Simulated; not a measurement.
# The ruthenium atom (quintet): from Hartree-Fock to the top rungs, def2-SVP, part 2 of 2

Gaussian basis; def2-SVP, core rule «outside noble gas», up to 4 orbitals frozen. Earlier steps stand in the parts before.

## Step 8: CASSCF and MRCISD+Q, 8 electrons in 6 orbitals

File in.yaml:

```yaml
crystal:
  periodic: [false, false, false]
  atoms:
    - {symbol: Ru, position_ang: [0.000000, 0.000000, 0.000000]}
basis:
  gaussian: {orbitals: def2-SVP}
magnetization: {spin_polarized: false, initial_magnetization: 4}
correlation: {method: fic_mrcisd_q, electrons: outside_noble_gas, active_space: {window: {electrons: 8, orbitals: 6}, shells: [{species: Ru, l: s, shell: 5}, {species: Ru, l: d, shell: 4}]}}
```

Launch:

```console
> dft run in.yaml --threads 1 --pin off --events-out ev --progress --plain --max-ram 2393MiB
```

What it wrote, shortened:

```text
Functional definition: HF
  name "HF"
  cite "Fock, Z. Phys. 61, 126 (1930) doi:10.1007/BF01340294"
  parent pbe
[...]
303 factors; integrals over basis functions are off by at most 4.3e-8 eV
[...]
mean field -2560.42115993 eV, -94.0937421118 hartree, gradient 8.4e-7 eV, S^2 6.000000; 12 other end points of the search recorded, 0 dependent functions left out
reference -2560.42115993 eV, -94.0937421118 hartree; 10, 6 occupied and 21, 25 virtual orbitals, 303 factors
state -2560.42115993 eV, -94.0937421118 hartree
contracted CI cycle   1: correlation 0.00000000 eV, 0.0000000000 hartree, residual 1.84e1 eV
contracted CI cycle   2: correlation -3.22804192 eV, -0.1186283524 hartree, residual 1.39e0 eV
contracted CI cycle   3: correlation -3.28495343 eV, -0.1207198120 hartree, residual 3.96e-1 eV
contracted CI cycle   4: correlation -3.28857242 eV, -0.1208528073 hartree, residual 1.15e-1 eV
contracted CI cycle   5: correlation -3.28885207 eV, -0.1208630844 hartree, residual 2.84e-2 eV
contracted CI cycle   6: correlation -3.28886978 eV, -0.1208637350 hartree, residual 8.09e-3 eV
contracted CI cycle   7: correlation -3.28887101 eV, -0.1208637803 hartree, residual 2.48e-3 eV
contracted CI cycle   8: correlation -3.28887113 eV, -0.1208637846 hartree, residual 5.11e-4 eV
state -2560.42115993 eV, -94.0937421118 hartree; corrected -2563.86576967 eV, -94.2203291848 hartree
Total energy: -2563.86576967 eV, -94.2203291848 hartree
Checks for a lower state left out: starts, orbital_swaps
```

Wall time 0.63 s (1 thread of Intel Xeon 6975P-C, shared host).

From the report: 4 determinants; active occupations 2.00, 2.00, 1.00, 1.00, 1.00, 1.00.

## Step 9: CASSCF and MRCISD+Q(relaxed), 8 electrons in 6 orbitals

File in.yaml:

```yaml
crystal:
  periodic: [false, false, false]
  atoms:
    - {symbol: Ru, position_ang: [0.000000, 0.000000, 0.000000]}
basis:
  gaussian: {orbitals: def2-SVP}
magnetization: {spin_polarized: false, initial_magnetization: 4}
correlation: {method: fic_mrcisd_q_relaxed, electrons: outside_noble_gas, active_space: {window: {electrons: 8, orbitals: 6}, shells: [{species: Ru, l: s, shell: 5}, {species: Ru, l: d, shell: 4}]}}
```

Launched as before.

What it wrote, shortened:

```text
Functional definition: HF
  name "HF"
  cite "Fock, Z. Phys. 61, 126 (1930) doi:10.1007/BF01340294"
  parent pbe
[...]
303 factors; integrals over basis functions are off by at most 4.3e-8 eV
[...]
mean field -2560.42115993 eV, -94.0937421118 hartree, gradient 8.4e-7 eV, S^2 6.000000; 12 other end points of the search recorded, 0 dependent functions left out
reference -2560.42115993 eV, -94.0937421118 hartree; 10, 6 occupied and 21, 25 virtual orbitals, 303 factors
state -2560.42115993 eV, -94.0937421118 hartree
contracted CI cycle   1: correlation 0.00000000 eV, 0.0000000000 hartree, residual 1.84e1 eV
contracted CI cycle   2: correlation -3.22804192 eV, -0.1186283524 hartree, residual 1.39e0 eV
contracted CI cycle   3: correlation -3.28495343 eV, -0.1207198120 hartree, residual 3.96e-1 eV
contracted CI cycle   4: correlation -3.28857242 eV, -0.1208528073 hartree, residual 1.15e-1 eV
contracted CI cycle   5: correlation -3.28885207 eV, -0.1208630844 hartree, residual 2.84e-2 eV
contracted CI cycle   6: correlation -3.28886978 eV, -0.1208637350 hartree, residual 8.09e-3 eV
contracted CI cycle   7: correlation -3.28887101 eV, -0.1208637803 hartree, residual 2.48e-3 eV
contracted CI cycle   8: correlation -3.28887113 eV, -0.1208637846 hartree, residual 5.11e-4 eV
state -2560.42115993 eV, -94.0937421118 hartree; corrected -2563.86576967 eV, -94.2203291848 hartree
Total energy: -2563.86576967 eV, -94.2203291848 hartree
Checks for a lower state left out: starts, orbital_swaps
```

Wall time 0.63 s (1 thread of Intel Xeon 6975P-C, shared host).

From the report: 4 determinants; active occupations 2.00, 2.00, 1.00, 1.00, 1.00, 1.00.

## Step 10: CASSCF and NEVPT4(SD), 8 electrons in 6 orbitals

File in.yaml:

```yaml
crystal:
  periodic: [false, false, false]
  atoms:
    - {symbol: Ru, position_ang: [0.000000, 0.000000, 0.000000]}
basis:
  gaussian: {orbitals: def2-SVP}
magnetization: {spin_polarized: false, initial_magnetization: 4}
correlation: {method: fic_nevpt4_sd, electrons: outside_noble_gas, active_space: {window: {electrons: 8, orbitals: 6}, shells: [{species: Ru, l: s, shell: 5}, {species: Ru, l: d, shell: 4}]}}
```

The command is unchanged.

What it wrote, shortened:

```text
Functional definition: HF
  name "HF"
  cite "Fock, Z. Phys. 61, 126 (1930) doi:10.1007/BF01340294"
  parent pbe
[...]
303 factors; integrals over basis functions are off by at most 4.3e-8 eV
[...]
mean field -2560.42115993 eV, -94.0937421118 hartree, gradient 8.4e-7 eV, S^2 6.000000; 12 other end points of the search recorded, 0 dependent functions left out
reference -2560.42115993 eV, -94.0937421118 hartree; 10, 6 occupied and 21, 25 virtual orbitals, 303 factors
state -2560.42115993 eV, -94.0937421118 hartree
state -2560.42115993 eV, -94.0937421118 hartree; corrected -2563.79029339 eV, -94.2175554828 hartree
Total energy: -2563.79029339 eV, -94.2175554828 hartree
Checks for a lower state left out: starts, orbital_swaps
```

It took 0.57 s on 1 thread of Intel Xeon 6975P-C, shared host.

From the report: 4 determinants; active occupations 2.00, 2.00, 1.00, 1.00, 1.00, 1.00.

## Step 11: CASSCF and NEVPT2, 8 electrons in 6 orbitals

File in.yaml:

```yaml
crystal:
  periodic: [false, false, false]
  atoms:
    - {symbol: Ru, position_ang: [0.000000, 0.000000, 0.000000]}
basis:
  gaussian: {orbitals: def2-SVP}
magnetization: {spin_polarized: false, initial_magnetization: 4}
correlation: {method: sc_nevpt2, electrons: outside_noble_gas, active_space: {window: {electrons: 8, orbitals: 6}, shells: [{species: Ru, l: s, shell: 5}, {species: Ru, l: d, shell: 4}]}}
```

The command is unchanged.

What it wrote, shortened:

```text
Functional definition: HF
  name "HF"
  cite "Fock, Z. Phys. 61, 126 (1930) doi:10.1007/BF01340294"
  parent pbe
[...]
303 factors; integrals over basis functions are off by at most 4.3e-8 eV
[...]
mean field -2560.42115993 eV, -94.0937421118 hartree, gradient 8.4e-7 eV, S^2 6.000000; 12 other end points of the search recorded, 0 dependent functions left out
reference -2560.42115993 eV, -94.0937421118 hartree; 10, 6 occupied and 21, 25 virtual orbitals, 303 factors
state -2560.42115993 eV, -94.0937421118 hartree
state -2560.42115993 eV, -94.0937421118 hartree; corrected -2563.16950156 eV, -94.1947418038 hartree
Total energy: -2563.16950156 eV, -94.1947418038 hartree
Checks for a lower state left out: starts, orbital_swaps
```

Run time: 0.45 s. Hardware: 1 thread of Intel Xeon 6975P-C, shared host.

From the report: 4 determinants; active occupations 2.00, 2.00, 1.00, 1.00, 1.00, 1.00.

## Step 12: Full CI

File in.yaml:

```yaml
crystal:
  periodic: [false, false, false]
  atoms:
    - {symbol: Ru, position_ang: [0.000000, 0.000000, 0.000000]}
basis:
  gaussian: {orbitals: def2-SVP}
magnetization: {spin_polarized: false, initial_magnetization: 4}
correlation: {method: fci, electrons: outside_noble_gas}
```

Same command.

What it wrote, shortened:

```text
Functional definition: HF
  name "HF"
  cite "Fock, Z. Phys. 61, 126 (1930) doi:10.1007/BF01340294"
  parent pbe
[...]
303 factors; integrals over basis functions are off by at most 4.3e-8 eV
[...]
mean field -2560.42115993 eV, -94.0937421118 hartree, gradient 8.4e-7 eV, S^2 6.000000; 12 other end points of the search recorded, 0 dependent functions left out
[...]
determinant -2560.42115993 eV, -94.0937421118 hartree, with singles and doubles -2563.81700858 eV, -94.2185372475 hartree
determinant -2559.73301642 eV, -94.0684533041 hartree, with singles and doubles -2563.34358401 eV, -94.2011392156 hartree
determinant -2560.42115993 eV, -94.0937421118 hartree, with singles and doubles -2563.81711378 eV, -94.2185411139 hartree
determinant -2559.73301642 eV, -94.0684533041 hartree, with singles and doubles -2563.34366934 eV, -94.2011423516 hartree
4 core orbitals not correlated: weight in the atoms' cores, before any rotation towards them, 1.000 or more for the frozen orbitals, at most 0.000 for the correlated occupied ones
reference -2560.42115993 eV, -94.0937421118 hartree; 6, 2 occupied and 21, 25 virtual orbitals, 303 factors
state -2563.90955459 eV, -94.2219382510 hartree
Total energy: -2563.90955459 eV, -94.2219382510 hartree
```

Wall time 16 min (1 thread of Intel Xeon 6975P-C, shared host); peak memory 1.6 GiB.

From the report: 12,987,332 determinants, symmetry B2g.

## Step 13: Natural occupations

Natural occupations of the FCI state about the gap (report; correlated orbitals 1 to 10): 1.967, 1.967, 0.990, 0.990, 0.990, 0.983, 0.013, 0.013, 0.013, 0.012. The count of effectively unpaired electrons, Σ n²(2 − n)², is 4.01; a single determinant of this spin has 4.

## Step 14: Misses and costs

The yardstick is full CI for this spin, exact in this basis with these frozen cores. Rows without a time come out of other runs: HF, MP2 and CCSD of CCSD(T), CCSDT of CCSDT(Q), CASSCF and MRCISD of the multireference runs.

Differences are taken before rounding.

| method | energy from the lowest RHF (kJ/mol) | from FCI (kJ/mol) | time |
| --- | --- | --- | --- |
| RHF | 0.0 | +336.6 |  |
| UHF | -12.9 | +323.6 |  |
| RMP2 | -309.3 | +27.3 |  |
| UMP2 | -320.1 | +16.5 |  |
| CISD | -318.0 | +18.6 | 2 s |
| RCCSD | -327.8 | +8.8 |  |
| UCCSD | -338.1 | -1.6 |  |
| RCCSD(T) | -335.8 | +0.8 | 2.1 s |
| UCCSD(T) | -346.1 | -9.5 | 2.4 s |
| RCCSDT | -336.6 | 0.0 |  |
| UCCSDT | -346.9 | -10.3 |  |
| RCCSDT(Q) | -336.7 | -0.1 | 4.2 s |
| UCCSDT(Q) | -346.9 | -10.3 | 4.4 s |
| CASSCF valence | 0.0 | +336.6 |  |
| NEVPT2 valence | -265.2 | +71.4 | 0.45 s |
| NEVPT4(SD) valence | -325.1 | +11.5 | 0.57 s |
| MRCISD valence | -317.3 | +19.3 |  |
| MRCISD+Q valence | -332.4 | +4.2 | 0.63 s |
| MRCISD+Q(relaxed) valence | -332.4 | +4.2 | 0.63 s |
| FCI | -336.6 | 0 | 16 min |

Among the levels timed on like hardware and quicker than the yardstick, those that no quicker one beats, quickest first: NEVPT2 valence (0.45 s, +71.4 kJ/mol); NEVPT4(SD) valence (0.57 s, +11.5 kJ/mol); MRCISD+Q valence (0.63 s, +4.2 kJ/mol); RCCSD(T) (2.1 s, +0.8 kJ/mol); RCCSDT(Q) (4.2 s, -0.1 kJ/mol).

## Step 15: Outcome

The summary covers parts 1 to 2.

```
                         quantity                               value
         FCI below the RHF energy                          -3.4884 eV
                    RMP2 from FCI                        +27.3 kJ/mol
                    UMP2 from FCI                        +16.5 kJ/mol
                   RCCSD from FCI                         +8.8 kJ/mol
                RCCSD(T) from FCI                         +0.8 kJ/mol
                UCCSD(T) from FCI                         -9.5 kJ/mol
               RCCSDT(Q) from FCI                         -0.1 kJ/mol
               UCCSDT(Q) from FCI                        -10.3 kJ/mol
          NEVPT2 valence from FCI                        +71.4 kJ/mol
      NEVPT4(SD) valence from FCI                        +11.5 kJ/mol
        MRCISD+Q valence from FCI                         +4.2 kJ/mol
levels within 1 kcal/mol (43 meV)  UCCSD, RCCSD(T), RCCSDT, RCCSDT(Q)
                    T1 diagnostic                               0.013
   effectively unpaired electrons                                4.01
```

RCCSD(T) lands +0.8 kJ/mol from the yardstick (0.2 % of the correlation energy). CCSD(T) misses by +0.8 kJ/mol on the restricted determinant and by -9.5 kJ/mol on the unrestricted one; the two need not hold the same state or core. UCCSD, UCCSD(T), UCCSDT, UCCSDT(Q) fall below full CI: unrestricted runs freeze a spin-polarised core, another one than full CI's, and coupled cluster isn't variational. One determinant dominates. Of the multireference levels listed MRCISD+Q valence comes nearest in total energy (+4.2 kJ/mol), which doesn't show that its space is the better one. These misses are within one basis, not against nature; the frozen cores of restricted and unrestricted runs differ, which can shift their rows.

For cost: RCCSDT(Q) gets within 0.1 kJ/mol in 4.2 s, where FCI took 16 min; the quickest level in the cost chart, NEVPT2 valence, takes 0.45 s and misses by 71.4 kJ/mol.
